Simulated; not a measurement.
# AlCl₃H₃N: a spread of methods and bases

Aim: run AlCl₃H₃N under a spread of inputs, and see what each costs and gives.

The runs use an electronic-structure code, Gaussian basis; the settings change from run to run.

## 1. The molecule

The geometry comes from an earlier relaxation with PBE0-D4 in a triple-zeta def2 set; it is a stationary point, not always the lowest conformer.

SMILES `[NH3+][Al-]([Cl])([Cl])[Cl]`, 8 atoms, charge 0, spin multiplicity 1.

Atoms are counted from 1 here; the program's logs count them from 0.

Bond lengths: N1–Al2 1.997 Å, N1–H6 1.016 Å, N1–H7 1.016 Å, N1–H8 1.016 Å, Al2–Cl3 2.111 Å, Al2–Cl4 2.111 Å, Al2–Cl5 2.111 Å. Angles: Al2–N1–H6 110.8°, Al2–N1–H7 110.8°, Al2–N1–H8 110.8°, H6–N1–H7 108.1°, H6–N1–H8 108.1°, H7–N1–H8 108.1°, N1–Al2–Cl3 101.0°, N1–Al2–Cl4 101.0°, N1–Al2–Cl5 101.0°, Cl3–Al2–Cl4 116.5°, Cl3–Al2–Cl5 116.4°, Cl4–Al2–Cl5 116.4°.

## 2. CCSD/aug-cc-pVDZ

This run has coordinates scaled by 1.05, relativity set to scalar, 2 DIIS vectors, the search for lower states set to off.

Input file in.yaml:

```yaml
crystal:
  periodic: [false, false, false]
  atoms:
    - {symbol: N, position_ang: [-0.723125, -0.255907, 0.721272]}
    - {symbol: Al, position_ang: [0.724742, 0.233142, -0.713816]}
    - {symbol: Cl, position_ang: [2.238986, -1.342193, -0.340514]}
    - {symbol: Cl, position_ang: [-0.453231, 0.048808, -2.582618]}
    - {symbol: Cl, position_ang: [1.264681, 2.289366, -0.085782]}
    - {symbol: H, position_ang: [-0.311630, -0.213541, 1.705038]}
    - {symbol: H, position_ang: [-1.545703, 0.422539, 0.676704]}
    - {symbol: H, position_ang: [-1.098015, -1.242169, 0.561125]}
basis:
  gaussian: {orbitals: aug-cc-pVDZ}
hamiltonian: {xc: {name: HF}, pseudopotentials: {relativity: scalar}}
correlation: {method: ccsd, diis_vectors: 2}
scf: {lower_state_search: off}
```

The run is started by

```console
dft run in.yaml --threads 4 --pin off --events-out ev --progress --plain --max-ram 10444MiB
```

Log, shortened:

```text
Functional definition: HF
  name "HF"
  cite "Fock, Z. Phys. 61, 126 (1930) doi:10.1007/BF01340294"
  parent pbe
[...]
1550 factors; integrals over basis functions are off by at most 8.5e-4 eV
[...]
mean field -45744.04185209 eV, -1681.0625316392 hartree, gradient 6.5e-6 eV, S^2 0.000000; 0 other end points of the search recorded, 0 dependent functions left out
21 core orbitals not correlated: weight in the atoms' cores, before any rotation towards them, 1.000 or more for the frozen orbitals, at most 0.000 for the correlated occupied ones
reference -45744.04185209 eV, -1681.0625316392 hartree; 16, 16 occupied and 121, 121 virtual orbitals, 1550 factors
second order -19.01932081 eV of doubles, -0.00000000 eV of singles
cycle   1  -19.93690490 eV  change   -9.2e-1 eV  update   8.4e-2
[...]
cycle  10  -20.36137438 eV  change    2.7e-5 eV  update   8.9e-6
Total energy: -45764.40322647 eV, -1681.8107983462 hartree
Relativity: scalar
Checks for a lower state left out: stability, starts, cluster_reference, orbital_swaps, neighbouring_geometries, increment
```

Wall time 4.5 s (4 threads of Intel Xeon 6975P-C, shared host); peak memory 1.2 GiB.

T1 0.010.

## 3. r2SCAN0/def2-SVP

Options: density fitting with def2-universal-jkfit, relativity set to none.

Input file in.yaml:

```yaml
crystal:
  periodic: [false, false, false]
  atoms:
    - {symbol: N, position_ang: [-0.688690, -0.243721, 0.686926]}
    - {symbol: Al, position_ang: [0.690230, 0.222040, -0.679825]}
    - {symbol: Cl, position_ang: [2.132368, -1.278279, -0.324299]}
    - {symbol: Cl, position_ang: [-0.431648, 0.046484, -2.459636]}
    - {symbol: Cl, position_ang: [1.204458, 2.180348, -0.081697]}
    - {symbol: H, position_ang: [-0.296790, -0.203372, 1.623846]}
    - {symbol: H, position_ang: [-1.472098, 0.402418, 0.644480]}
    - {symbol: H, position_ang: [-1.045729, -1.183018, 0.534405]}
basis:
  gaussian: {orbitals: def2-SVP, fitting: {mean_field: def2-universal-jkfit}}
hamiltonian: {xc: {name: r2SCAN0}, pseudopotentials: {relativity: none}}
output: {forces: true}
```

Launched as before.

Log, shortened:

```text
Functional definition: r2SCAN0
  name "r2SCAN0"
  cite "Bursch, Neugebauer, Ehlert & Grimme, J. Chem. Phys. 156, 134105 (2022) doi:10.1063/5.0086040"
  cite "Furness, Kaplan, Ning, Perdew & Sun, J. Phys. Chem. Lett. 11, 8208 (2020) doi:10.1021/acs.jpclett.0c02405"
  cite "Furness, Kaplan, Ning, Perdew & Sun, J. Phys. Chem. Lett. 11, 9248 (2020) doi:10.1021/acs.jpclett.0c03077"
  parent r2scan
[...]
643 factors; integrals over basis functions are off by at most 1.7e-1 eV
[...]
mean field -45692.13271922 eV, -1679.1549061913 hartree, gradient 1.3e-5 eV, S^2 0.000000; 0 other end points of the search recorded, 0 dependent functions left out
[...]
reference -45692.13272708 eV, -1679.1549064804 hartree; 37, 37 occupied and 64, 64 virtual orbitals, 643 factors
Total energy: -45692.13272708 eV, -1679.1549064804 hartree
Atom 0 at    -0.688690    -0.243721     0.686926 Å, force     0.112610     0.037988    -0.111525 eV/Å
Atom 1 at     0.690230     0.222040    -0.679825 Å, force     0.068711     0.024209    -0.067086 eV/Å
Atom 2 at     2.132368    -1.278279    -0.324299 Å, force     0.015223    -0.040133     0.023928 eV/Å
Atom 3 at    -0.431648     0.046484    -2.459636 Å, force    -0.041585    -0.010218    -0.023201 eV/Å
Atom 4 at     1.204458     2.180348    -0.081697 Å, force    -0.005462     0.038797     0.030024 eV/Å
Atom 5 at    -0.296790    -0.203372     1.623846 Å, force    -0.009905    -0.009063     0.091957 eV/Å
Atom 6 at    -1.472098     0.402418     0.644480 Å, force    -0.082950     0.028443     0.031261 eV/Å
Atom 7 at    -1.045729    -1.183018     0.534405 Å, force    -0.056642    -0.070023     0.024643 eV/Å
Dipole moment:    -0.960844    -0.324794     0.951932 e Å
```

It took 1.2 s on 4 threads of Intel Xeon 6975P-C, shared host.

Largest force 0.163 eV/Å, dipole 6.68 D.

## 4. r2SCAN50/cc-pVTZ

This run has charge +1, multiplicity 2, finite nuclei, D4 dispersion, high accuracy.

Changes to in.yaml since step 3:

```diff
@@ -12,4 +12,7 @@
 basis:
-  gaussian: {orbitals: def2-SVP, fitting: {mean_field: def2-universal-jkfit}}
-hamiltonian: {xc: {name: r2SCAN0}, pseudopotentials: {relativity: none}}
+  gaussian: {orbitals: cc-pVTZ, nuclear_model: gaussian}
+total_charge: 1
+magnetization: {spin_polarized: true, initial_magnetization: 1}
+hamiltonian: {xc: {name: r2SCAN50}, dispersion: d4}
+accuracy: high
 output: {forces: true}
```

The command is unchanged.

Log, shortened:

```text
Functional definition: r2SCAN50
  name "r2SCAN50"
  cite "Bursch, Neugebauer, Ehlert & Grimme, J. Chem. Phys. 156, 134105 (2022) doi:10.1063/5.0086040"
  cite "Furness, Kaplan, Ning, Perdew & Sun, J. Phys. Chem. Lett. 11, 8208 (2020) doi:10.1021/acs.jpclett.0c02405"
  cite "Furness, Kaplan, Ning, Perdew & Sun, J. Phys. Chem. Lett. 11, 9248 (2020) doi:10.1021/acs.jpclett.0c03077"
  parent r2scan
[...]
3510 factors; integrals over basis functions are off by at most 3.7e-9 eV
[...]
mean field -45698.04144315 eV, -1679.3720477907 hartree, gradient 6.4e-8 eV, S^2 0.765242; 6 other end points of the search recorded, 0 dependent functions left out
[...]
reference -45698.04144437 eV, -1679.3720478356 hartree; 37, 36 occupied and 171, 172 virtual orbitals, 3510 factors
Total energy: -45698.11946926 eV, -1679.3749151972 hartree
Atom 0 at    -0.688690    -0.243721     0.686926 Å, force     0.259440     0.088260    -0.255851 eV/Å
Atom 1 at     0.690230     0.222040    -0.679825 Å, force    -0.701399    -0.241004     0.687388 eV/Å
Atom 2 at     2.132368    -1.278279    -0.324299 Å, force     0.048554     0.213434    -0.222815 eV/Å
Atom 3 at    -0.431648     0.046484    -2.459636 Å, force     0.302263     0.082674    -0.010580 eV/Å
Atom 4 at     1.204458     2.180348    -0.081697 Å, force     0.140965    -0.126080    -0.246578 eV/Å
Atom 5 at    -0.296790    -0.203372     1.623846 Å, force    -0.278894    -0.056803    -0.265694 eV/Å
Atom 6 at    -1.472098     0.402418     0.644480 Å, force     0.201636    -0.304415     0.134648 eV/Å
Atom 7 at    -1.045729    -1.183018     0.534405 Å, force     0.027436     0.343933     0.179483 eV/Å
Dipole moment:    -0.743654    -0.250175     0.738926 e Å
```

Wall time 42 s (4 threads of Intel Xeon 6975P-C, shared host); peak memory 1.8 GiB.

Largest force 1.011 eV/Å, ⟨S²⟩ 0.765.

## 5. revPBE/aug-cc-pVTZ

Options: D4 dispersion.

Changes to in.yaml since step 4:

```diff
@@ -12,7 +12,3 @@
 basis:
-  gaussian: {orbitals: cc-pVTZ, nuclear_model: gaussian}
-total_charge: 1
-magnetization: {spin_polarized: true, initial_magnetization: 1}
-hamiltonian: {xc: {name: r2SCAN50}, dispersion: d4}
-accuracy: high
-output: {forces: true}
+  gaussian: {orbitals: aug-cc-pVTZ}
+hamiltonian: {xc: {name: revPBE}, dispersion: d4}
```

Launched as before.

Log:

```text
Functional definition: revPBE
  name "revPBE"
  cite "Zhang & Yang, Phys. Rev. Lett. 80, 890 (1998) doi:10.1103/PhysRevLett.80.890"
  cite "Perdew, Burke & Ernzerhof, Phys. Rev. Lett. 77, 3865 (1996) doi:10.1103/PhysRevLett.77.3865"
  parameter kappa = 1.245
  parameter beta = 0.06672455060314922
  exchange = pbe_x(kappa = kappa, mu = beta*pi^2/3)
  correlation = pbe_c(beta = beta)
1781 factors; their error is unknown
mean field evaluation 1: about -45696.1037 eV, gradient 6.8e1 eV
mean field evaluation 2: about -45681.4716 eV, gradient 1.0e2 eV
mean field evaluation 4: about -45704.7470 eV, gradient 7.0e0 eV
mean field evaluation 8: about -45704.7957 eV, gradient 2.6e-1 eV
mean field evaluation 16: about -45704.7958 eV, gradient 1.4e-5 eV
mean field -45704.79579402 eV, -1679.6202656069 hartree, gradient 1.4e-5 eV, S^2 0.000000; 0 other end points of the search recorded, 0 dependent functions left out
reference -45704.79587803 eV, -1679.6202686944 hartree; 37, 37 occupied and 278, 278 virtual orbitals, 1781 factors
Total energy: -45705.42090118 eV, -1679.6432378714 hartree
```

Wall time 2.3 s (4 threads of Intel Xeon 6975P-C, shared host); peak memory 0.64 GiB.

## 6. PBE/ANO-RCC-VTZP

Set apart from the defaults: finite nuclei.

Changes to in.yaml since step 5:

```diff
@@ -12,3 +12,3 @@
 basis:
-  gaussian: {orbitals: aug-cc-pVTZ}
-hamiltonian: {xc: {name: revPBE}, dispersion: d4}
+  gaussian: {orbitals: ANO-RCC-VTZP, nuclear_model: gaussian}
+hamiltonian: {xc: {name: PBE}}
```

Same command.

Log:

```text
Functional definition: PBE
  name "PBE"
  cite "Perdew, Burke & Ernzerhof, Phys. Rev. Lett. 77, 3865 (1996) doi:10.1103/PhysRevLett.77.3865"
  parent pbe
  parameter kappa = 0.804
  parameter beta = 0.06672455060314922
  exchange = pbe_x(kappa = kappa, mu = beta*pi^2/3)
  correlation = pbe_c(beta = beta)
1760 factors; their error is unknown
mean field evaluation 1: about -45814.1333 eV, gradient 6.6e1 eV
mean field evaluation 2: about -45800.8918 eV, gradient 9.7e1 eV
mean field evaluation 4: about -45822.0176 eV, gradient 6.3e0 eV
mean field evaluation 8: about -45822.0801 eV, gradient 2.2e-1 eV
mean field -45822.08014123 eV, -1683.9303858686 hartree, gradient 6.3e-5 eV, S^2 0.000000; 0 other end points of the search recorded, 0 dependent functions left out
reference -45822.08020703 eV, -1683.9303882870 hartree; 37, 37 occupied and 171, 171 virtual orbitals, 1760 factors
Total energy: -45822.08020703 eV, -1683.9303882870 hartree
Relativity: scalar
```

It took 2.4 s on 4 threads of Intel Xeon 6975P-C, shared host.

## 7. r2SCANh/def2-TZVP

Set apart from the defaults: atoms shaken by 0.15 Å, D3(BJ) dispersion.

Input file in.yaml:

```yaml
crystal:
  periodic: [false, false, false]
  atoms:
    - {symbol: N, position_ang: [-0.428657, -0.292650, 0.639653]}
    - {symbol: Al, position_ang: [0.351095, 0.286581, -0.445832]}
    - {symbol: Cl, position_ang: [2.152082, -1.454009, -0.327173]}
    - {symbol: Cl, position_ang: [-0.418835, 0.017939, -2.247537]}
    - {symbol: Cl, position_ang: [1.181334, 1.976371, 0.038328]}
    - {symbol: H, position_ang: [-0.378143, -0.131414, 1.617396]}
    - {symbol: H, position_ang: [-1.488413, 0.227286, 0.768356]}
    - {symbol: H, position_ang: [-1.180908, -1.133003, 0.753940]}
basis:
  gaussian: {orbitals: def2-TZVP}
hamiltonian: {xc: {name: r2SCANh}, dispersion: d3bj}
output: {forces: true}
```

Launched as before.

Log, shortened:

```text
Warning: the engine holds no damping parameters fitted to this dispersion correction and functional, so the run takes those fitted to r2scanh beside the three-body term, which d3bj leaves out (hamiltonian.dispersion, under Limitations)
Functional definition: r2SCANh
  name "r2SCANh"
  cite "Bursch, Neugebauer, Ehlert & Grimme, J. Chem. Phys. 156, 134105 (2022) doi:10.1063/5.0086040"
  cite "Furness, Kaplan, Ning, Perdew & Sun, J. Phys. Chem. Lett. 11, 8208 (2020) doi:10.1021/acs.jpclett.0c02405"
  cite "Furness, Kaplan, Ning, Perdew & Sun, J. Phys. Chem. Lett. 11, 9248 (2020) doi:10.1021/acs.jpclett.0c03077"
  parent r2scan
[...]
1314 factors; their error is unknown
[...]
mean field -45702.84353583 eV, -1679.5485214418 hartree, gradient 1.5e-5 eV, S^2 0.000000; 0 other end points of the search recorded, 0 dependent functions left out
[...]
reference -45702.84354620 eV, -1679.5485218228 hartree; 37, 37 occupied and 160, 160 virtual orbitals, 1314 factors
Total energy: -45702.92403987 eV, -1679.5514799105 hartree
Atom 0 at    -0.428657    -0.292650     0.639653 Å, force   -19.318585    -8.632498    16.473762 eV/Å
Atom 1 at     0.351095     0.286581    -0.445832 Å, force    12.898136     3.349507   -14.123364 eV/Å
Atom 2 at     2.152082    -1.454009    -0.327173 Å, force    -1.401988     1.275346     0.096942 eV/Å
Atom 3 at    -0.418835     0.017939    -2.247537 Å, force    -1.420838    -0.193029    -2.346629 eV/Å
Atom 4 at     1.181334     1.976371     0.038328 Å, force     1.264381     3.298761     1.019186 eV/Å
Atom 5 at    -0.378143    -0.131414     1.617396 Å, force     2.041772     0.047034     1.580349 eV/Å
Atom 6 at    -1.488413     0.227286     0.768356 Å, force     2.684319     0.173305    -1.443383 eV/Å
Atom 7 at    -1.180908    -1.133003     0.753940 Å, force     3.252803     0.681573    -1.256862 eV/Å
Dipole moment:    -1.656943     0.150844     1.124130 e Å
```

Wall time 3.3 s (4 threads of Intel Xeon 6975P-C, shared host); peak memory 0.64 GiB.

Largest force 26.816 eV/Å, dipole 9.64 D.

## 8. revPBE/def2-TZVPD

This run has multiplicity 3, atoms shaken by 0.15 Å.

Input file in.yaml:

```yaml
crystal:
  periodic: [false, false, false]
  atoms:
    - {symbol: N, position_ang: [-0.691143, -0.031662, 0.679341]}
    - {symbol: Al, position_ang: [0.516119, -0.023841, -0.531959]}
    - {symbol: Cl, position_ang: [2.114022, -1.278573, -0.428220]}
    - {symbol: Cl, position_ang: [-0.155688, 0.056199, -2.404814]}
    - {symbol: Cl, position_ang: [1.240967, 2.015568, -0.357066]}
    - {symbol: H, position_ang: [-0.427343, -0.059773, 1.688974]}
    - {symbol: H, position_ang: [-1.353490, 0.423224, 0.683748]}
    - {symbol: H, position_ang: [-0.755786, -1.152559, 0.588497]}
basis:
  gaussian: {orbitals: def2-TZVPD}
magnetization: {spin_polarized: true, initial_magnetization: 2}
hamiltonian: {xc: {name: revPBE}}
output: {forces: true}
```

The command is unchanged.

Log, shortened:

```text
Functional definition: revPBE
  name "revPBE"
  cite "Zhang & Yang, Phys. Rev. Lett. 80, 890 (1998) doi:10.1103/PhysRevLett.80.890"
  cite "Perdew, Burke & Ernzerhof, Phys. Rev. Lett. 77, 3865 (1996) doi:10.1103/PhysRevLett.77.3865"
[...]
1436 factors; their error is unknown
[...]
mean field -45695.36477106 eV, -1679.2736819057 hartree, gradient 9.7e-6 eV, S^2 2.002530; 10 other end points of the search recorded, 0 dependent functions left out
[...]
reference -45695.36484502 eV, -1679.2736846237 hartree; 38, 36 occupied and 207, 209 virtual orbitals, 1436 factors
Total energy: -45695.36484502 eV, -1679.2736846237 hartree
Atom 0 at    -0.691143    -0.031662     0.679341 Å, force    13.702784   -11.289104     4.541442 eV/Å
Atom 1 at     0.516119    -0.023841    -0.531959 Å, force     2.418930     0.606241    -0.332417 eV/Å
Atom 2 at     2.114022    -1.278573    -0.428220 Å, force     2.040185    -1.277223     0.245131 eV/Å
Atom 3 at    -0.155688     0.056199    -2.404814 Å, force    -1.200097     0.335719    -3.322776 eV/Å
Atom 4 at     1.240967     2.015568    -0.357066 Å, force     0.573730     0.934911    -0.185990 eV/Å
Atom 5 at    -0.427343    -0.059773     1.688974 Å, force     0.612651     0.399962     0.020395 eV/Å
Atom 6 at    -1.353490     0.423224     0.683748 Å, force   -16.840401    10.445376    -0.609917 eV/Å
Atom 7 at    -0.755786    -1.152559     0.588497 Å, force    -1.307782    -0.155882    -0.355868 eV/Å
Dipole moment:    -0.062591     0.404937     0.008204 e Å
```

Run time: 13 s. Hardware: 4 threads of Intel Xeon 6975P-C, shared host; peak memory 0.65 GiB.

Largest force 19.826 eV/Å, dipole 1.97 D, ⟨S²⟩ 2.003.

## 9. B3LYP5/def2-TZVPP

This run has multiplicity 3.

Input file in.yaml:

```yaml
crystal:
  periodic: [false, false, false]
  atoms:
    - {symbol: N, position_ang: [-0.688690, -0.243721, 0.686926]}
    - {symbol: Al, position_ang: [0.690230, 0.222040, -0.679825]}
    - {symbol: Cl, position_ang: [2.132368, -1.278279, -0.324299]}
    - {symbol: Cl, position_ang: [-0.431648, 0.046484, -2.459636]}
    - {symbol: Cl, position_ang: [1.204458, 2.180348, -0.081697]}
    - {symbol: H, position_ang: [-0.296790, -0.203372, 1.623846]}
    - {symbol: H, position_ang: [-1.472098, 0.402418, 0.644480]}
    - {symbol: H, position_ang: [-1.045729, -1.183018, 0.534405]}
basis:
  gaussian: {orbitals: def2-TZVPP}
magnetization: {spin_polarized: true, initial_magnetization: 2}
hamiltonian: {xc: {name: B3LYP5}}
```

Same command.

Log, shortened:

```text
Functional definition: B3LYP5
  name "B3LYP5"
  cite "Stephens, Devlin, Chabalowski & Frisch, J. Phys. Chem. 98, 11623 (1994) doi:10.1021/j100096a001"
  cite "Becke, Phys. Rev. A 38, 3098 (1988) doi:10.1103/PhysRevA.38.3098"
  cite "Lee, Yang & Parr, Phys. Rev. B 37, 785 (1988) doi:10.1103/PhysRevB.37.785"
  cite "Vosko, Wilk & Nusair, Can. J. Phys. 58, 1200 (1980) doi:10.1139/p80-159"
[...]
1564 factors; their error is unknown
[...]
mean field -45700.54547973 eV, -1679.4640694376 hartree, gradient 9.2e-6 eV, S^2 2.004883; 10 other end points of the search recorded, 0 dependent functions left out
reference -45700.54576596 eV, -1679.4640799566 hartree; 38, 36 occupied and 203, 205 virtual orbitals, 1564 factors
Total energy: -45700.54576596 eV, -1679.4640799566 hartree
```

Run time: 20 s. Hardware: 4 threads of Intel Xeon 6975P-C, shared host; peak memory 1.3 GiB.

⟨S²⟩ 2.005.

## 10. wB97/def2-TZVP

Changes to in.yaml since step 9:

```diff
@@ -12,4 +12,3 @@
 basis:
-  gaussian: {orbitals: def2-TZVPP}
-magnetization: {spin_polarized: true, initial_magnetization: 2}
-hamiltonian: {xc: {name: B3LYP5}}
+  gaussian: {orbitals: def2-TZVP}
+hamiltonian: {xc: {name: wB97}}
```

Same command.

Log, shortened:

```text
Functional definition: wB97
  name "wB97"
  cite "Chai & Head-Gordon, J. Chem. Phys. 128, 084106 (2008) doi:10.1063/1.2834918"
  cite "Becke, J. Chem. Phys. 107, 8554 (1997) doi:10.1063/1.475007"
[...]
  # The coefficients of nought are those of the uniform gas.
[...]
      + integral(e_c_pw_opposite_spin*poly(b97_u_opposite, 1, cos1, cos2, cos3, cos4))
1314 factors; their error is unknown
371 factors; integrals over basis functions are off by at most 2.7e-5 eV
[...]
mean field -45712.85986240 eV, -1679.9166146541 hartree, gradient 6.6e-5 eV, S^2 0.000000; 0 other end points of the search recorded, 0 dependent functions left out
reference -45712.85985232 eV, -1679.9166142834 hartree; 37, 37 occupied and 160, 160 virtual orbitals, 1314 factors
Total energy: -45712.85985232 eV, -1679.9166142834 hartree
```

It took 2.9 s on 4 threads of Intel Xeon 6975P-C, shared host.

## 11. The runs in one table

```csv
level,charge,multiplicity,geometry,functions,energy (eV),time
CCSD/aug-cc-pVDZ,0,1,scaled,158,-45764.403,4.5 s
r2SCAN0/def2-SVP,0,1,relaxed,101,-45692.133,1.2 s
r2SCAN50/cc-pVTZ,1,2,relaxed,208,-45698.119,42 s
revPBE/aug-cc-pVTZ,0,1,relaxed,315,-45705.421,2.3 s
PBE/ANO-RCC-VTZP,0,1,relaxed,208,-45822.080,2.4 s
r2SCANh/def2-TZVP,0,1,shaken,197,-45702.924,3.3 s
revPBE/def2-TZVPD,0,3,shaken,245,-45695.365,13 s
B3LYP5/def2-TZVPP,0,3,relaxed,241,-45700.546,20 s
wB97/def2-TZVP,0,1,relaxed,197,-45712.860,2.9 s
```

## 12. Outcome

```
                                         quantity                    value
                                             runs                        9
                                         quickest  r2SCAN0/def2-SVP, 1.2 s
                                          slowest   r2SCAN50/cc-pVTZ, 42 s
spread of total energies, same state and geometry                 129.9 eV
```

In words: r2SCAN50/cc-pVTZ took 34 times as long as r2SCAN0/def2-SVP. The jobs differ in tasks and options as well as level. The totals spread over 130 eV; they can't be compared across methods or bases. Some of these runs are scalar-relativistic and others not, which shifts the totals of all-electron atoms past neon by eV; core potentials, where a basis has them, take the core out of the total altogether. At the PBE0-D4/def2-TZVP geometry and in the same state, runs without warnings or point charges leave forces up to 0.16 eV/Å (r2SCAN0/def2-SVP), against 26.8 eV/Å where the atoms were moved.
